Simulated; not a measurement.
# ZnS: symmetry broken, then relaxed, part 2 of 2

Aim: for ZnS, disturb the structure and relax it again.

DFT r2SCAN, scalar-relativistic, plane waves, PAW. The steps go on from the part before.

## (9) Relaxing from there

File input.yaml:

```yaml
crystal:
  lattice:
    - [1.9033608766, -3.2967177435, 6.2457351331]
    - [1.9033608766, -3.2967177435, -6.2457351331]
    - [3.8067217533, 6.5934354869, 0.0]
  atoms:
    - { symbol: Zn, position: [0.3464859105, 0.3445965494, 0.1800167718] }
    - { symbol: Zn, position: [0.8464859105, 0.8445965494, 0.1800167718] }
    - { symbol: Zn, position: [0.3464859105, 0.3445965494, 0.6800167718] }
    - { symbol: Zn, position: [0.8464859105, 0.8445965494, 0.6800167718] }
    - { symbol: Zn, position: [0.9298192438, 0.4279298827, 0.3466834384] }
    - { symbol: Zn, position: [0.4298192438, 0.9279298827, 0.3466834384] }
    - { symbol: Zn, position: [0.9298192438, 0.4279298827, 0.8466834384] }
    - { symbol: Zn, position: [0.4298192438, 0.9279298827, 0.8466834384] }
    - { symbol: S, position: [0.5126807562, 0.1295701173, 0.1533165616] }
    - { symbol: S, position: [0.0126807562, 0.6295701173, 0.1533165616] }
    - { symbol: S, position: [0.5126807562, 0.1295701173, 0.6533165616] }
    - { symbol: S, position: [0.0126807562, 0.6295701173, 0.6533165616] }
    - { symbol: S, position: [0.0960140895, 0.2129034506, 0.3199832282] }
    - { symbol: S, position: [0.5960140895, 0.7129034506, 0.3199832282] }
    - { symbol: S, position: [0.0960140895, 0.2129034506, 0.8199832282] }
    - { symbol: S, position: [0.5960140895, 0.7129034506, 0.8199832282] }
basis:
  ecutwfc: 500
kpoints:
  mp_grid: { grid: [4, 4, 4] }
hamiltonian:
  xc: r2scan
scf:
  occupations: { method: gaussian, width: 0.05 }
output:
  forces: true
  stress: true
  eigenvalues: true
relax:
  adjacent_minimum: "off"
  f_tol: 0.01
  max_steps: 80
  cell: { stress_tol: 0.1 }
```

Launch:

```bash
> dft run input.yaml --threads 2 --pin off --max-ram 5120MiB --backend cpu --events-out ev --progress --plain --runs-dir out
```

The program printed:

```text
Warning: RAYON_NUM_THREADS=2 ignored (pool sized by the plan → 2); use --threads N
Engine: dft, x86_64-unknown-linux-gnu
Pseudopotentials: kind: paw
Pseudopotential: Zn, paw, valence charge 12, recommended cutoff 500 eV (meta_gga), Zn.paw
Pseudopotential: S, paw, valence charge 6, recommended cutoff 500 eV (meta_gga), S.paw
Functional definition: r2SCAN
  parameter k0 = 0.174
  parameter k1 = 0.065
  parameter a1 = 4.9479
  exchange = r2scan_x(k0 = k0, k1 = k1, a1 = a1)
  correlation = r2scan_c
Crystal: 16 atoms, lattice volume = 313.528 Å³
Basis set: ecut = 500 eV, 7983 PW (Γ), exchange–correlation on 216×216×240 points (64 copies of the dense FFT grid, shifted against one another)
Bands: 88, of which v1, the nominal top of the filled ones, is band 72 counted from 1 (71 counted from 0)
Symmetry: 4 space group operations
Space group: P1 (ITA 1), of the structure as read, at distance tolerance 6.8e-5 Å
k-points: 36 of 64 (time reversal used)
Non-local potential: Zn, projectors of the file, l = 0: 2, l = 1: 2, l = 2: 3, l = 3: 1
Non-local potential: S, projectors of the file, l = 0: 2, l = 1: 2, l = 2: 2
PAW form: soft (Blöchl's): semilocal exchange-correlation on the pseudo side does not see the compensation charge
PAW frozen core: Zn, regenerated for the run's functional (the file was generated under x = pbe(κ = 0.804, μ = 0.2195149727645171), c = pbe(β = 0.06672455060314922))
PAW frozen core: S, regenerated for the run's functional (the file was generated under x = pbe(κ = 0.804, μ = 0.2195149727645171), c = pbe(β = 0.06672455060314922))
PAW one-centre angular grid: Zn, 590 points (default); XC on 261 of its mesh's 2673 points in the sphere
PAW one-centre angular grid: S, 302 points (default); XC on 160 Gauss nodes
Initial density: superposition of atomic densities (neutral atoms: chi_scale 0, normalization atom), corrected by the library's trained network
Initial wavefunctions: pseudopotential atomic-orbital guess
Functional: x = r2scan, c = r2scan; τ floored in thin density (d = 2e-4 eV/Å³)
SCF iter   1: F=—  HF=-33866.496820 eV  |F-HF|=—  |Δ(HF+E_count)|=         —  Δρ=1.54e-2  dr2=3.64e-1  dr2_τ=5.98e-2  ethr=1.77e-3  ⟨swp⟩=9.6  Hψ=15697  notcnv=0  defer=15
preconditioner: auto → Resta (q_TF=auto, 2.396 Å⁻¹)  ε∞=5.8  [insulator: Δε(μ)=2.718 eV  Ē_g=11.455 eV  σ=0.050 eV  W_gap=1.00  n_scr=70 (ndim 8)  ℏωp=25.2 eV  f_vac=0.038  D(μ)=0.00/eV (n_scr^D=0)  ε∞_Penn≈5.8]
SCF iter   2: F=—  HF=-33866.502877 eV  |F-HF|=—  |Δ(HF+E_count)|=   6.06e-3  Δρ=2.43e-3  dr2=1.13e-2  dr2_τ=2.05e-3  ethr=2.53e-4  ⟨swp⟩=3.0  Hψ=6436  notcnv=0  defer=304
SCF iter   3: F=—  HF=-33866.490435 eV  |F-HF|=—  |Δ(HF+E_count)|=   1.24e-2  Δρ=3.28e-3  dr2=1.58e-2  dr2_τ=1.14e-4  ethr=7.86e-6  ⟨swp⟩=2.0  Hψ=5456  notcnv=0  defer=304
SCF iter   4: F=—  HF=-33866.489220 eV  |F-HF|=—  |Δ(HF+E_count)|=   1.22e-3  Δρ=7.09e-4  dr2=8.48e-4  dr2_τ=2.95e-5  ethr=7.86e-6  ⟨swp⟩=2.0  Hψ=5119  notcnv=0  defer=304
SCF iter   5: F=—  HF=-33866.489368 eV  |F-HF|=—  |Δ(HF+E_count)|=   1.48e-4  Δρ=1.67e-4  dr2=6.80e-5  dr2_τ=2.02e-6  ethr=5.89e-7  ⟨swp⟩=2.1  Hψ=5460  notcnv=0  defer=304
SCF iter   6: F=—  HF=-33866.489351 eV  |F-HF|=—  |Δ(HF+E_count)|=   1.71e-5  Δρ=4.79e-5  dr2=4.35e-6  dr2_τ=2.53e-8  ethr=4.72e-8  ⟨swp⟩=2.0  Hψ=5456  notcnv=0  defer=304
SCF iter   7: F=—  HF=-33866.489352 eV  |F-HF|=—  |Δ(HF+E_count)|=   1.76e-6  Δρ=6.65e-6  dr2=1.34e-7  dr2_τ=2.34e-9  ethr=3.02e-9  ⟨swp⟩=3.0  Hψ=5487  notcnv=0  defer=304
SCF iter   8: F=—  HF=-33866.489352 eV  |F-HF|=—  |Δ(HF+E_count)|=   1.19e-7  Δρ=7.43e-6  dr2=1.02e-7  dr2_τ=9.88e-10  ethr=6.94e-11  ⟨swp⟩=11.4  Hψ=16124  notcnv=0
SCF iter   9: F=-33866.489352 eV  HF=-33866.489352 eV  |F-HF|=1.03e-9  |Δ(HF+E_count)|=   6.12e-8  Δρ=1.06e-6  dr2=3.22e-9  dr2_τ=7.26e-11  ethr=6.94e-11  ⟨swp⟩=5.0  Hψ=12214  notcnv=0
SCF 1 converged in 9 iterations: F = -33866.489352 eV  dr2 = 3.22e-9
relax step   1: F+E_penalty+E_count = -33866.48935240 eV  Δ(F+E_penalty+E_count) = +0.000e0 eV  max|allowed force component| = 1.423e0 eV/Å  Δτ_max = 0.0000 Å  P = +1.552 GPa  Ω = 313.528 Å³  (9 SCF iters, dr2 threshold 1.00e-7 eV, accepted)
[... 14 lines left out ...]
relax step   2: F+E_penalty+E_count = -33867.12345231 eV  Δ(F+E_penalty+E_count) = -6.341e-1 eV  max|allowed force component| = 8.486e-1 eV/Å  Δτ_max = 0.0382 Å  P = +0.549 GPa  Ω = 313.864 Å³  energy of the carried Pulay correction = -7.572e-5 eV  (7 SCF iters, dr2 threshold 1.60e-6 eV, accepted)
[... 12 lines left out ...]
relax step   3: F+E_penalty+E_count = -33867.56189904 eV  Δ(F+E_penalty+E_count) = -4.384e-1 eV  max|allowed force component| = 1.088e-2 eV/Å  Δτ_max = 0.0666 Å  P = +0.020 GPa  Ω = 313.320 Å³  energy of the carried Pulay correction = +4.691e-5 eV  (7 SCF iters, dr2 threshold 1.60e-6 eV, accepted)
[... 10 lines left out ...]
relax step   4: F+E_penalty+E_count = -33867.56237622 eV  Δ(F+E_penalty+E_count) = -4.772e-4 eV  max|allowed force component| = 4.096e-4 eV/Å  Δτ_max = 0.0034 Å  P = +0.001 GPa  Ω = 313.385 Å³  energy of the carried Pulay correction = +3.221e-5 eV  (6 SCF iters, dr2 threshold 3.46e-8 eV, accepted)
[... 9 lines left out ...]
relax step   5: F+E_penalty+E_count = -33867.56234755 eV  Δ(F+E_penalty+E_count) = +2.867e-5 eV  max|allowed force component| = 4.188e-4 eV/Å  Δτ_max = 0.0000 Å  P = +0.001 GPa  Ω = 313.385 Å³  stress off target by 1.25e-2 GPa  SCF on the basis re-selected at this cell (its energy is not comparable with the rows above)  (5 SCF iters)
basis re-selected at this cell: Δ(F+E_penalty+E_count) = +2.867e-5 eV, ΔP = +0.000 GPa vs the last step (what re-selecting the basis moved, of the pressure what is left beyond the Pulay correction that the steps carried, after the strain that the cell walked since its last selection, with what the two solves' SCF thresholds leave and, on support functions, any second-order correction that the steps lacked; it is no measure of the basis error at this ecutwfc). This SCF's stress stands 1.25e-2 GPa from its target on what of the cell is left free (relax.cell.stress_tol is 1.00e-1 GPa) and its largest allowed force component is 4.19e-4 eV/Å (relax.f_tol is 1.00e-2 eV/Å): within both
SCF converged after 5 iterations
Free energy (F): -33867.562348 eV
Harris-Foulkes:  -33867.562348 eV  (|F-HF|=1.75e-9)
Internal energy: -33867.562348 eV  (E = F + TS)
E sigma→0 (E₀):  -33867.562348 eV
Fermi energy:    7.011875 eV
--- Per-component energies (eV) ---
  E_band       = -10.267215
  E_kinetic    = 1900.656654
  E_local      = -16359.568002  (includes V_loc(G=0)·N_el)
  E_nonlocal   = 5173.259904
  E_hartree    = 6865.686716
  E_xc         = -1726.335464
  E_vxc        = -1185.815184  (∫ρ·V_xc dr)
  E_paw        = -19679.732896  (= ΣΔE_a)
  E_vpaw       = -3328.809987  (= ΣTr[D̂ρ^β])
  E_aug_tail   = -0.000481  (compensation charges beyond the density's cutoff)
  E_vtau       = 58.637541  (kinetic-family band-sum trace: ∫τ·v_τ [+ j·A + Jᵃ·Aᵃ] dr)
  E_ewald      = -10039.189695
  E_core_change = -2.339084  (= ΣΔE_core)
  E_smearing   = -0.000000  (= −TS)
  E_closure    = -0.000000  (closes the sum)
  Σ components = -33867.562348   (vs F -33867.562348, Δ=0.00e0)
--- Forces (eV/Å), atoms counted from 1 ---
  atom   1  Zn    -0.00002540     0.00038195    -0.00002276
  atom   2  Zn    -0.00002540     0.00038195    -0.00002276
  atom   3  Zn    -0.00002540     0.00038195    -0.00002276
  atom   4  Zn    -0.00002540     0.00038195    -0.00002276
  atom   5  Zn    -0.00016869    -0.00041130     0.00038327
  atom   6  Zn    -0.00016869    -0.00041130     0.00038327
  atom   7  Zn    -0.00016869    -0.00041130     0.00038327
  atom   8  Zn    -0.00016869    -0.00041130     0.00038327
  atom   9  S      0.00006078    -0.00003911     0.00005868
  atom  10  S      0.00006078    -0.00003911     0.00005868
  atom  11  S      0.00006078    -0.00003911     0.00005868
  atom  12  S      0.00006078    -0.00003911     0.00005868
  atom  13  S      0.00013316     0.00006869    -0.00041870
  atom  14  S      0.00013316     0.00006869    -0.00041870
  atom  15  S      0.00013316     0.00006869    -0.00041870
  atom  16  S      0.00013316     0.00006869    -0.00041870
  max |Σ_I F_I| component: 1.89e-6 eV/Å
--- Stress (GPa, compression-positive) ---
       -0.003746      -0.000277       0.010228
       -0.000277       0.000766       0.000858
        0.010228       0.000858       0.006080
  P = ⅓ Tr σ = 0.0010 GPa (0.010 kbar)
--- Band table (eV; the first three rows and the last of 36) ---
  k-point 0: bands = ["-8.1325", "-7.1795", "-7.1690", "-7.0042", "-7.0039", "-7.0037", "-7.0036", "-6.8459", "-0.9107", "-0.8958", "-0.8956", "-0.8805", "-0.8803", "-0.8803", "-0.8802", "-0.8780", "-0.8053", "-0.8053", "-0.7823", "-0.6820", "-0.6819", "-0.6819", "-0.6818", "-0.6446", "-0.6223", "-0.5764", "-0.5577", "-0.5576", "-0.5576", "-0.5575", "-0.5036", "-0.4075", "-0.4074", "-0.3416", "-0.3298", "-0.3297", "-0.3261", "-0.3261", "-0.3260", "-0.3260", "-0.2910", "-0.2190", "-0.1988", "-0.1748", "-0.1575", "-0.1573", "-0.1572", "-0.1572", "0.1513", "0.6624", "0.6630", "0.6632", "0.6636", "0.7091", "1.4388", "2.2659", "3.3111", "3.8948", "3.9392", "3.9405", "3.9407", "3.9414", "3.9587", "3.9588", "3.9591", "3.9592", "4.7006", "4.7013", "4.7097", "5.5374", "5.6222", "5.6227", "8.4006", "9.2323", "9.5763", "9.5764", "9.5767", "9.5781", "9.6609", "10.3848", "11.0625", "11.2625", "11.2637", "11.2641", "11.2657", "12.3948", "12.3951", "12.6622"]
[... 3 lines left out ...]
--- Relaxed structure (4 steps of the walk, 4 accepted, 1 SCFs on fresh bases) ---
  F+E_penalty+E_count = -33867.56234755 eV   max|allowed force component| = 4.188e-4 eV/Å   (the final SCF, on the basis selected at the relaxed cell)
  cell:  # Å, volume = 313.3854 Å³
    - [1.9019828463776283, -3.29615081389676, 6.2446659735167716]
    - [1.904189527109696, -3.2959622587450963, -6.245238923951297]
    - [3.80625786096194, 6.59216242870063, -0.0007720024599238275]
  atoms:
    - { symbol: Zn, position: [0.3360497850131715, 0.3306745553710055, 0.16665877515963484] }
    - { symbol: Zn, position: [0.8360497850131716, 0.8306745553710055, 0.16665877515963476] }
    - { symbol: Zn, position: [0.3360497850131714, 0.3306745553710055, 0.6666587751596347] }
    - { symbol: Zn, position: [0.8360497850131715, 0.8306745553710054, 0.6666587751596348] }
    - { symbol: Zn, position: [0.9193510739962457, 0.41398140004213635, 0.3333727547630174] }
    - { symbol: Zn, position: [0.4193510739962457, 0.9139814000421362, 0.3333727547630175] }
    - { symbol: Zn, position: [0.9193510739962457, 0.41398140004213635, 0.8333727547630175] }
    - { symbol: Zn, position: [0.4193510739962458, 0.9139814000421362, 0.8333727547630175] }
    - { symbol: S, position: [0.5231228983662835, 0.143497788997519, 0.16666284289418407] }
    - { symbol: S, position: [0.02312289836628345, 0.6434977889975191, 0.16666284289418404] }
    - { symbol: S, position: [0.5231228983662835, 0.143497788997519, 0.6666628428941841] }
    - { symbol: S, position: [0.02312289836628345, 0.6434977889975192, 0.6666628428941841] }
    - { symbol: S, position: [0.10647624262429936, 0.22684625558933952, 0.33330562718316376] }
    - { symbol: S, position: [0.6064762426242993, 0.7268462555893396, 0.33330562718316387] }
    - { symbol: S, position: [0.10647624262429922, 0.2268462555893395, 0.8333056271831639] }
    - { symbol: S, position: [0.6064762426242993, 0.7268462555893396, 0.8333056271831638] }
```

Run time: 4.2 min. Hardware: 2 threads of Intel Xeon 6975P-C (Granite Rapids), shared host; peak memory 1.8 GiB.

Relaxation path:

| step | E - E(step 1) (eV/cell) | largest force component (eV/Å) | pressure (GPa) | volume (Å³) |
| --- | --- | --- | --- | --- |
| 1 | 0.0000 | 1.4232 | 1.55 | 313.53 |
| 2 | -0.6341 | 0.8486 | 0.55 | 313.86 |
| 3 | -1.0725 | 0.0109 | 0.02 | 313.32 |
| 4 | -1.0730 | 0.0004 | 0.00 | 313.39 |
| 5 | -1.0730 | 0.0004 | 0.00 | 313.39 |

Step 1 is the start. Step 5 repeats the geometry before it on a plane-wave basis chosen anew for that cell, so its energy need not be comparable with the rows above.

|  | before | after | change |
| --- | --- | --- | --- |
| a (Å) | 7.314 | 7.313 | 0.0 % |
| b (Å) | 7.314 | 7.314 | 0.0 % |
| c (Å) | 7.613 | 7.612 | 0.0 % |
| α (°) | 105.08 | 105.07 | 0.0 % |
| volume (Å³/atom) | 19.60 | 19.59 | 0.0 % |
| shortest distance (Å) | 2.155 | 2.333 | +8.3 % |
| space group (0.01 Å) | P1 | P6_3mc | changed |

## (10) Summary of results

What follows sums up all 2 parts. Changes of volume or cell count from the first structure of part 1.

| quantity | value |
| --- | --- |
| cost of the disturbance (symmetry broken, then relaxed, step 3) | 3.9 meV/atom |
| end of the relaxation, from the reference (symmetry broken, then relaxed, step 3) | +0.0 meV/atom |
| final space group (symmetry broken, then relaxed, step 3) | P6_3mc (tolerance 0.05 Å; reference P6_3mc) |
| cost of the disturbance (symmetry broken, then relaxed, step 7) | 67.1 meV/atom |
| end of the relaxation, from the reference (symmetry broken, then relaxed, step 7) | -0.0 meV/atom |
| final space group (symmetry broken, then relaxed, step 7) | P6_3mc (tolerance 0.05 Å; reference P6_3mc) |
| volume change (symmetry broken, then relaxed, step 7) | -0.05 % |

In words: Symmetry broken, then relaxed, step 3: it comes back to the reference (within 1.5 meV/atom), so the structure resists this disturbance. Symmetry broken, then relaxed, step 7: the relaxation returns to the undisturbed structure, within 1.5 meV/atom: a sign of a true local minimum against this disturbance.
